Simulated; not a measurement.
# NiO2: a relaxation, part 3 of 3

The task, for NiO2: find the bulk's equilibrium cell.

DFT PBE, scalar-relativistic, plane waves, PAW.

### Step 5. Changed: lower_state_search full

Input file input.yaml:

```yaml
crystal:
  lattice:
    - [2.4433326482, -1.4106687825, -0.001538584]
    - [2.4433326482, 1.4106687825, -0.001538584]
    - [-1.6141617708, 0.0, 5.3250418342]
  atoms:
    - { symbol: Ni, position: [0.0, 0.0, 0.0] }
    - { symbol: O, position: [0.7252219464, 0.7252219464, 0.1769009577] }
    - { symbol: O, position: [0.2747780536, 0.2747780536, 0.8230990423] }
basis:
  ecutwfc: 420
kpoints:
  mp_grid: { grid: [12, 12, 6] }
hamiltonian:
  xc: pbe
scf:
  occupations: { method: gaussian, width: 0.02 }
  lower_state_search: full
output:
  forces: true
  eigenvalues: true
  stress: true
```

Run with:

```
$ dft run input.yaml --threads 4 --pin off --max-ram 10240MiB --backend cpu --events-out ev --progress --plain --runs-dir out
```

Standard output:

```text
Warning: RAYON_NUM_THREADS=4 ignored (pool sized by the plan → 4); use --threads N
the run goes by scf.lower_state_search full: where its kind and settings allow, a search for a lower-energy state can add stability tests and further SCF calculations, which can take many times as long as the SCF (see the manual's entry of the key); standard usually adds fewer, off none
Engine: dft, aarch64-unknown-linux-gnu
Pseudopotentials: kind: paw
Pseudopotential: Ni, paw, valence charge 18, recommended cutoff 420 eV (normal), Ni.paw
Pseudopotential: O, paw, valence charge 6, recommended cutoff 420 eV (normal), O.paw
Functional definition: PBE
  parameter kappa = 0.804
  parameter beta = 0.06672455060314922
  exchange = pbe_x(kappa = kappa, mu = beta*pi^2/3)
  correlation = pbe_c(beta = beta)
Crystal: 3 atoms, lattice volume = 36.701 Å³
Basis set: ecut = 420 eV, 737 PW (Γ), exchange–correlation on 40×40×80 points (8 copies of the dense FFT grid, shifted against one another)
Bands: 19, of which v1, the nominal top of the filled ones, is band 15 counted from 1 (14 counted from 0)
Symmetry: 4 space group operations
Space group: C2/m (ITA 12), of the structure as read, at distance tolerance 3.3e-5 Å
k-points: 242 of 864
Non-local potential: Ni, projectors of the file, l = 0: 3, l = 1: 2, l = 2: 3, l = 3: 1
Non-local potential: O, projectors of the file, l = 0: 2, l = 1: 2, l = 2: 1
PAW form: soft (Blöchl's): semilocal exchange-correlation on the pseudo side does not see the compensation charge
PAW one-centre angular grid: Ni, 590 points (default); XC on 64 Gauss nodes
PAW one-centre angular grid: O, 110 points (default); XC on 64 Gauss nodes
Initial density: superposition of atomic densities (neutral atoms: chi_scale 0, normalization atom), corrected by the library's trained network
Initial wavefunctions: pseudopotential atomic-orbital guess
Functional: x = pbe(κ = 0.804, μ = 0.2195149727645171), c = pbe(β = 0.06672455060314922)
SCF iter   1: F=—  HF=-6971.770266 eV  |F-HF|=—  |Δ(HF+E_count)|=         —  Δρ=1.03e-2  dr2=2.32e-2  ethr=1.77e-3  ⟨swp⟩=6.7  Hψ=21719  notcnv=0
preconditioner: auto → none  [insulator: Δε(μ)=1.187 eV  Ē_g=12.374 eV  σ=0.020 eV  W_gap=1.00  n_scr=10 (ndim 8)  ℏωp=28.7 eV  f_vac=0.300  D(μ)=0.00/eV (n_scr^D=0)  ε∞_Penn≈6.4]
SCF iter   2: F=—  HF=-6971.787827 eV  |F-HF|=—  |Δ(HF+E_count)|=   1.76e-2  Δρ=2.73e-2  dr2=2.10e-1  ethr=7.73e-5  ⟨swp⟩=3.5  Hψ=10776  notcnv=0
SCF iter   3: F=—  HF=-6971.767617 eV  |F-HF|=—  |Δ(HF+E_count)|=   2.02e-2  Δρ=7.90e-3  dr2=1.56e-2  ethr=7.73e-5  ⟨swp⟩=3.6  Hψ=10086  notcnv=0
SCF iter   4: F=—  HF=-6971.766130 eV  |F-HF|=—  |Δ(HF+E_count)|=   1.49e-3  Δρ=1.59e-3  dr2=4.26e-4  ethr=5.20e-5  ⟨swp⟩=2.0  Hψ=7038  notcnv=0
SCF iter   5: F=—  HF=-6971.766143 eV  |F-HF|=—  |Δ(HF+E_count)|=   1.37e-5  Δρ=1.37e-4  dr2=1.55e-6  ethr=1.42e-6  ⟨swp⟩=2.1  Hψ=5644  notcnv=0
SCF iter   6: F=—  HF=-6971.766129 eV  |F-HF|=—  |Δ(HF+E_count)|=   1.41e-5  Δρ=2.45e-5  dr2=8.16e-8  ethr=3.33e-10  ⟨swp⟩=4.9  Hψ=27625  notcnv=0
SCF iter   7: F=-6971.766129 eV  HF=-6971.766129 eV  |F-HF|=2.11e-9  |Δ(HF+E_count)|=   4.29e-8  Δρ=7.96e-6  dr2=1.17e-8  ethr=2.72e-10  ⟨swp⟩=3.0  Hψ=19488  notcnv=0
SCF 1 converged in 7 iterations: F = -6971.766129 eV  dr2 = 1.17e-8
Symmetry: 1 space group operations
k-points: 436 of 864 (time reversal used)
Initial density: read from a saved state, or passed on in memory by an earlier SCF of this step, an earlier step, the calling program or the single point that the run made first
iter 1 solved again at ethr=1.12e-7 eV; its pass at ethr=3.10e-3 eV (dr2=3.37e-5 eV) is discarded
SCF iter   1: F=—  HF=-6971.766129 eV  |F-HF|=—  |Δ(HF+E_count)|=         —  Δρ=8.25e-6  dr2=1.35e-8  ethr=1.12e-7  ⟨swp⟩=4.0  Hψ=64755  notcnv=0
preconditioner: auto → none  [insulator: Δε(μ)=1.149 eV  Ē_g=12.400 eV  σ=0.020 eV  W_gap=1.00  n_scr=10 (ndim 8)  ℏωp=28.7 eV  f_vac=0.300  D(μ)=0.00/eV (n_scr^D=0)  ε∞_Penn≈6.4]
SCF iter   2: F=-6971.766129 eV  HF=-6971.766129 eV  |F-HF|=9.13e-8  |Δ(HF+E_count)|=   2.40e-8  Δρ=1.84e-5  dr2=9.38e-8  ethr=4.51e-11  ⟨swp⟩=3.8  Hψ=24335  notcnv=0
SCF 2 converged in 2 iterations: F = -6971.766129 eV  dr2 = 9.38e-8
an SCF from the run's close, with 3 of the crystal's symmetry operations given up (436 k-points in place of 242), reached no lower state that the run goes on to. This is no proof of a minimum
SCF converged after 7 iterations
Free energy (F): -6971.766129 eV
Harris-Foulkes:  -6971.766129 eV  (|F-HF|=2.11e-9)
Internal energy: -6971.766129 eV  (E = F + TS)
E sigma→0 (E₀):  -6971.766129 eV
Fermi energy:    5.534667 eV
--- Per-component energies (eV) ---
  E_band       = -568.719143
  E_kinetic    = 622.820978
  E_local      = -7169.563947  (includes V_loc(G=0)·N_el)
  E_nonlocal   = 722.069791
  E_hartree    = 3063.512496
  E_xc         = -230.765941
  E_vxc        = -295.519003  (∫ρ·V_xc dr)
  E_paw        = -1934.159917  (= ΣΔE_a)
  E_vpaw       = -575.564761  (= ΣTr[D̂ρ^β])
  E_aug_tail   = 0.004854  (compensation charges beyond the density's cutoff)
  E_ewald      = -2045.684443
  E_smearing   = -0.000000  (= −TS)
  E_closure    = 0.000000  (closes the sum)
  Σ components = -6971.766129   (vs F -6971.766129, Δ=0.00e0)
--- Forces (eV/Å), atoms counted from 1 ---
  atom   1  Ni     0.00000000    -0.00000000     0.00000000
  atom   2  O     -0.00002039     0.00000000     0.00105955
  atom   3  O      0.00002039    -0.00000000    -0.00105955
  max |Σ_I F_I| component: 2.17e-19 eV/Å
--- Stress (GPa, compression-positive) ---
       -0.002862      -0.000000      -0.000806
       -0.000000      -0.003278       0.000000
       -0.000806       0.000000       0.040116
  P = ⅓ Tr σ = 0.0113 GPa (0.113 kbar)
--- Band table (eV; the first three rows and the last of 242) ---
  k-point 0: bands = ["-99.1161", "-59.5523", "-59.5523", "-59.2635", "-14.3943", "-12.0893", "-0.3651", "-0.3446", "-0.3445", "2.9783", "2.9783", "3.9705", "3.9873", "3.9875", "4.7493", "7.2818", "7.2820", "12.2147", "15.9301"]
  k-point 1: bands = ["-99.1161", "-59.5523", "-59.5523", "-59.2635", "-14.3897", "-12.0980", "-0.3441", "-0.3441", "-0.3118", "2.9784", "2.9784", "3.8307", "3.9861", "3.9862", "4.7940", "7.2830", "7.2830", "12.4635", "15.6965"]
  k-point 2: bands = ["-99.1161", "-59.5523", "-59.5523", "-59.2635", "-14.3804", "-12.1157", "-0.3435", "-0.3435", "-0.1987", "2.9785", "2.9785", "3.5754", "3.9829", "3.9830", "4.8537", "7.2848", "7.2848", "13.1332", "15.0191"]
  k-point 241: bands = ["-99.1120", "-59.5980", "-59.5634", "-59.2570", "-12.5811", "-12.4880", "-1.4169", "0.3593", "0.5326", "1.3239", "2.3531", "3.2552", "3.3266", "3.4413", "4.0185", "6.5726", "7.1731", "17.7543", "18.0156"]
```

Wall time 34 s (4 threads of Arm Neoverse V1, shared host); peak memory 0.68 GiB.

```tsv
run	ending	energy change	pressure (GPa)	gap (eV)	force (eV/Å)	cycles	time
step 4	converged	0	0.0	1.15	0.00	-	61 s
variant	converged	0.0 meV/atom	0.0	1.15	0.00	7	34 s
```

The changed input (search for lower states) leaves the energy the same to the digits printed.

### Step 6. Summary of results

What follows sums up all 3 parts. Changes of volume or cell count from the first structure of part 1.

| quantity | value |
| --- | --- |
| bulk: relaxed cell (conventional) | a = 4.887 Å, b = 2.821 Å, c = 5.564 Å, α = 90.00°, β = 106.90°, γ = 90.00° |
| bulk: space group (0.01 Å) | C2/m (No. 12) |
| bulk: volume | 12.23 Å³/atom |
| bulk: formation energy (elements from runs with the same settings, not shown) | -0.70 eV/atom |

Relaxation raised the bulk's volume by 18.2 %. The shape changed too: the edges of the input's cell moved by +0.2, +0.2, +15.9 %. One edge grew alone, across layers that this level holds without a dispersion term. Layers here are held mostly by dispersion, which this level lacks, so their spacing and the stiffness across them are unreliable there.
